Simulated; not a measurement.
# BeSO: from a guess to a relaxed structure, part 4 of 4

Where does this trial cell of BeSO go when cell and atoms are let free?

DFT PBE, scalar-relativistic, plane waves, PAW. The steps go on from the part before.

**6. Variant: symmetry.detect false, xc_grid 4**

File input.yaml:

```yaml
crystal:
  lattice:
    - [2.7688629368, 0.0, 0.0]
    - [0.0, 5.040757039, 0.0]
    - [0.0, 0.0, 5.1436915646]
  atoms:
    - { symbol: Be, position: [0.0, 0.5, 0.5] }
    - { symbol: S, position: [0.0, 0.0, 0.0], spin: 0.81 }
    - { symbol: O, position: [0.5, 0.5, 0.5] }
  symmetry: { detect: false }
basis:
  ecutwfc: 420
  xc_grid: 4
kpoints:
  mp_grid: { grid: [16, 10, 10] }
hamiltonian:
  xc: pbe
scf:
  occupations: { method: gaussian, width: 0.1 }
output:
  forces: true
  eigenvalues: true
  stress: true
magnetization:
  spin_polarized: true
```

On the command line:

```bash
dft run input.yaml --threads 1 --pin off --max-ram 2560MiB --backend cpu --events-out ev --progress --plain --runs-dir out
```

What it wrote:

```text
Warning: RAYON_NUM_THREADS=1 ignored (pool sized by the plan → 1); use --threads N
Engine: dft, aarch64-unknown-linux-gnu
Pseudopotentials: kind: paw
Pseudopotential: Be, paw, valence charge 2, recommended cutoff 420 eV (normal), Be.paw
Pseudopotential: S, paw, valence charge 6, recommended cutoff 420 eV (normal), S.paw
Pseudopotential: O, paw, valence charge 6, recommended cutoff 420 eV (normal), O.paw
Functional definition: PBE
  parameter kappa = 0.804
  parameter beta = 0.06672455060314922
  exchange = pbe_x(kappa = kappa, mu = beta*pi^2/3)
  correlation = pbe_c(beta = beta)
Crystal: 3 atoms, lattice volume = 71.791 Å³
Basis set: ecut = 420 eV, 1429 PW (Γ), exchange–correlation on 80×144×144 points (64 copies of the dense FFT grid, shifted against one another)
Bands: 12, of which v1, the nominal top of the filled ones, is band 7 counted from 1 (6 counted from 0)
Symmetry: 1 space group operations
k-points: 804 of 1600 (time reversal used)
Non-local potential: Be, projectors of the file, l = 0: 2, l = 1: 2, l = 2: 1
Non-local potential: S, projectors of the file, l = 0: 2, l = 1: 2, l = 2: 2
Non-local potential: O, projectors of the file, l = 0: 2, l = 1: 2, l = 2: 1
PAW form: soft (Blöchl's): semilocal exchange-correlation on the pseudo side does not see the compensation charge
PAW one-centre angular grid: Be, 110 points (default); XC on 64 Gauss nodes
PAW one-centre angular grid: S, 110 points (default); XC on 64 Gauss nodes
PAW one-centre angular grid: O, 110 points (default); XC on 64 Gauss nodes
Starting moments: Σ|m| = 0.81 μB on 1 of 3 sites
Initial wavefunctions: pseudopotential atomic-orbital guess
Functional: x = pbe(κ = 0.804, μ = 0.2195149727645171), c = pbe(β = 0.06672455060314922)
SCF iter   1: F=—  HF=-1563.024125 eV  |F-HF|=—  |Δ(HF+E_count)|=         —  Δρ=3.73e-2 (↑3.73e-2 ↓3.58e-2)  dr2=4.35e0  dr2_m=1.39e-2  M=0.864 μB ∫|m|=0.865 μB  β_m=1.00  ethr=3.10e-3  ⟨swp⟩=5.7  Hψ=128400  notcnv=0
preconditioner: auto → none  [metal: Δε(μ)=0.002 eV  Ē_g=11.229 eV  σ=0.100 eV  W_gap=0.01  n_scr=8 (ndim 8)  ℏωp=15.2 eV  f_vac=0.045  D(μ)=2.44/eV (n_scr^D=12)  sad-step TF]
SCF iter   2: F=—  HF=-1562.148212 eV  |F-HF|=—  |Δ(HF+E_count)|=   8.76e-1  Δρ=1.93e-2 (↑1.93e-2 ↓1.80e-2)  dr2=1.31e0  dr2_m=9.99e-3  M=0.993 μB ∫|m|=0.994 μB  β_m=1.00  ethr=3.10e-3  ⟨swp⟩=2.1  Hψ=50486  notcnv=0  defer=1041
spin-set hold released at iteration 2 (site moments show no strong build): the magnetisation degrees of freedom join the quasi-Newton model from the next iteration; the mixer history was kept
SCF iter   3: F=—  HF=-1561.856099 eV  |F-HF|=—  |Δ(HF+E_count)|=   2.92e-1  Δρ=1.16e-2 (↑1.11e-2 ↓1.16e-2)  dr2=1.83e-1  dr2_m=7.49e-3  M=1.117 μB ∫|m|=1.122 μB  β_m=0.30  ethr=3.10e-3  ⟨swp⟩=2.1  Hψ=50486  notcnv=0  defer=1068
SCF iter   4: F=—  HF=-1561.825677 eV  |F-HF|=—  |Δ(HF+E_count)|=   3.04e-2  Δρ=4.40e-3 (↑4.40e-3 ↓3.09e-3)  dr2=2.68e-2  dr2_m=4.97e-3  M=1.125 μB ∫|m|=1.129 μB  β_m=0.35  ethr=1.31e-3  ⟨swp⟩=2.0  Hψ=49184  notcnv=0  defer=1063
SCF iter   5: F=—  HF=-1561.834272 eV  |F-HF|=—  |Δ(HF+E_count)|=   8.59e-3  Δρ=2.77e-3 (↑1.70e-3 ↓2.77e-3)  dr2=7.55e-3  dr2_m=2.27e-3  M=1.125 μB ∫|m|=1.134 μB  β_m=0.50  ethr=1.91e-4  ⟨swp⟩=2.1  Hψ=35549  notcnv=0  defer=1063
SCF iter   6: F=—  HF=-1561.835401 eV  |F-HF|=—  |Δ(HF+E_count)|=   1.13e-3  Δρ=6.82e-4 (↑5.78e-4 ↓6.82e-4)  dr2=1.46e-4  dr2_m=2.36e-4  M=1.125 μB ∫|m|=1.137 μB  β_m=0.50  ethr=5.39e-5  ⟨swp⟩=2.0  Hψ=41341  notcnv=0  defer=959
SCF iter   7: F=—  HF=-1561.835819 eV  |F-HF|=—  |Δ(HF+E_count)|=   4.18e-4  Δρ=4.04e-4 (↑2.85e-4 ↓4.04e-4)  dr2=1.88e-4  dr2_m=6.11e-5  M=1.125 μB ∫|m|=1.139 μB  β_m=0.75  ethr=1.04e-6  ⟨swp⟩=2.1  Hψ=28827  notcnv=0  defer=959
SCF iter   8: F=—  HF=-1561.835866 eV  |F-HF|=—  |Δ(HF+E_count)|=   4.65e-5  Δρ=1.43e-4 (↑6.84e-5 ↓1.43e-4)  dr2=2.74e-5  dr2_m=5.94e-6  M=1.125 μB ∫|m|=1.140 μB  β_m=0.76  ethr=1.04e-6  ⟨swp⟩=2.2  Hψ=27723  notcnv=0  defer=959
SCF iter   9: F=—  HF=-1561.836395 eV  |F-HF|=—  |Δ(HF+E_count)|=   5.29e-4  Δρ=5.58e-5 (↑2.68e-5 ↓5.58e-5)  dr2=4.10e-6  dr2_m=8.65e-7  M=1.125 μB ∫|m|=1.140 μB  β_m=0.84  ethr=1.96e-7  ⟨swp⟩=2.5  Hψ=26946  notcnv=0  defer=959
SCF iter  10: F=—  HF=-1561.836394 eV  |F-HF|=—  |Δ(HF+E_count)|=   4.70e-7  Δρ=1.36e-5 (↑6.37e-6 ↓1.36e-5)  dr2=1.70e-7  dr2_m=5.62e-8  M=1.125 μB ∫|m|=1.140 μB  β_m=0.92  ethr=2.93e-8  ⟨swp⟩=2.0  Hψ=25508  notcnv=0  defer=959
SCF iter  11: F=-1561.836394 eV  HF=-1561.836394 eV  |F-HF|=4.41e-11  |Δ(HF+E_count)|=   7.52e-9  Δρ=1.18e-6 (↑7.94e-7 ↓1.18e-6)  dr2=7.11e-10  dr2_m=2.71e-10  M=1.125 μB ∫|m|=1.140 μB  ethr=7.14e-10  ⟨swp⟩=8.5  Hψ=100699  notcnv=0
SCF 1 converged in 11 iterations: F = -1561.836394 eV  dr2 = 7.11e-10
SCF converged after 11 iterations
Magnetization: 1.1250 μB (7.5625 up, 6.4375 down)
Absolute magnetization: 1.1382 μB (∫|ρ↑−ρ↓|, with the PAW one-centre terms)
Spin contamination: 0.0024 ħ² per cell (⟨S²⟩ above its minimum at these occupations)
Per-site moments (μB) at R_I (Å): [(-0.00020381440342111593, 0.571077980715), (0.8198798467820535, 1.14215596143), (0.035415385001049085, 0.571077980715)]
Free energy (F): -1561.836394 eV
Harris-Foulkes:  -1561.836394 eV  (|F-HF|=4.41e-11)
Internal energy: -1561.830995 eV  (E = F + TS)
E sigma→0 (E₀):  -1561.833695 eV
Entropy (-TS):   -0.005399 eV (-1.800 meV/atom)
Fermi energy:    -0.992081 eV
--- Per-component energies (eV) ---
  E_band       = -88.105945
  E_kinetic    = 297.888260
  E_local      = -795.492206  (includes V_loc(G=0)·N_el)
  E_nonlocal   = 83.560471
  E_hartree    = 282.769186
  E_xc         = -186.342859
  E_vxc        = -196.249570  (∫ρ·V_xc dr)
  E_paw        = -818.958273  (= ΣΔE_a)
  E_vpaw       = -43.353651  (= ΣTr[D̂ρ^β])
  E_aug_tail   = 0.002533  (compensation charges beyond the density's cutoff)
  E_ewald      = -425.258107
  E_smearing   = -0.005399  (= −TS)
  E_closure    = 0.000000  (closes the sum)
  Σ components = -1561.836394   (vs F -1561.836394, Δ=0.00e0)
--- Forces (eV/Å), atoms counted from 1 ---
  atom   1  Be     0.00000003     0.00000001    -0.00000000
  atom   2  S     -0.00000000     0.00000002    -0.00000001
  atom   3  O     -0.00000001     0.00000002    -0.00000001
  max |Σ_I F_I| component: 4.35e-8 eV/Å
--- Stress (GPa, compression-positive) ---
        0.049777      -0.000000      -0.000000
       -0.000000      -0.011646       0.000000
       -0.000000       0.000000      -0.010816
  P = ⅓ Tr σ = 0.0091 GPa (0.091 kbar)
--- Band table (eV; the first three rows and the last of 1608) ---
  k-point 0 ↑: bands = ["-17.5194", "-13.2658", "-5.4231", "-3.4897", "-3.4475", "-2.2759", "-2.2624", "2.0962", "3.6696", "5.8612", "8.4478", "9.8817"]
  k-point 1 ↑: bands = ["-17.5190", "-13.2657", "-5.4230", "-3.4772", "-3.4255", "-2.3191", "-2.3055", "2.0964", "3.7953", "5.9363", "8.3745", "9.7099"]
  k-point 2 ↑: bands = ["-17.5180", "-13.2654", "-5.4228", "-3.4375", "-3.3622", "-2.4699", "-2.3887", "2.0970", "4.1466", "6.1295", "8.2266", "9.3419"]
  k-point 803 ↓: bands = ["-17.7957", "-10.2654", "-4.8624", "-4.1645", "-1.6315", "-1.6268", "-0.1622", "-0.1502", "6.8190", "6.8653", "7.5557", "7.6084"]
```

It took 2.6 min on 1 thread of Arm Neoverse V2, shared host; peak memory 1.7 GiB.

| run | ending | energy change | pressure (GPa) | gap (eV) | abs. moment (μB) | force (eV/Å) | cycles | time |
| --- | --- | --- | --- | --- | --- | --- | --- | --- |
| step 5 | converged | 0 | 0.0 | 0.00 | 1.14 | 0.00 | - | 2.3 min |
| variant | converged | 0.0 meV/atom | 0.0 | 0.00 | 1.14 | 0.00 | 11 | 2.6 min |

Changing the use of symmetry and numerical grids hardly moves the energy: 0.0 meV/atom.

**7. What came out**

The summary covers parts 1 to 4. Changes of volume or cell count from the first structure of part 1.

```
                                                              quantity                                                                      value
                                symmetry at the end (tolerance 0.05 Å)                                                  space group Pmmm (No. 47)
                                                     conventional cell  a = 2.769 Å, b = 5.041 Å, c = 5.144 Å, α = 90.00°, β = 90.00°, γ = 90.00°
                                                                volume                                                              23.93 Å³/atom
energy over the elements (uncorrected; H, N, O, F and Cl as molecules)                                                              -0.68 eV/atom
                                                       gap on the mesh                                                               none (metal)
                                                          total moment                                                               1.12 μB/cell
```

What this shows: The space group Pmmm (No. 47) is kept, and the volume per atom grows by 93.8 % from the first guess. It lies below the elements, which doesn't yet make it stable: competing phases were not computed in this session. No finished test with a distortion of lower symmetry is shown, so the end may be a saddle point. Other magnetic orders were not searched.
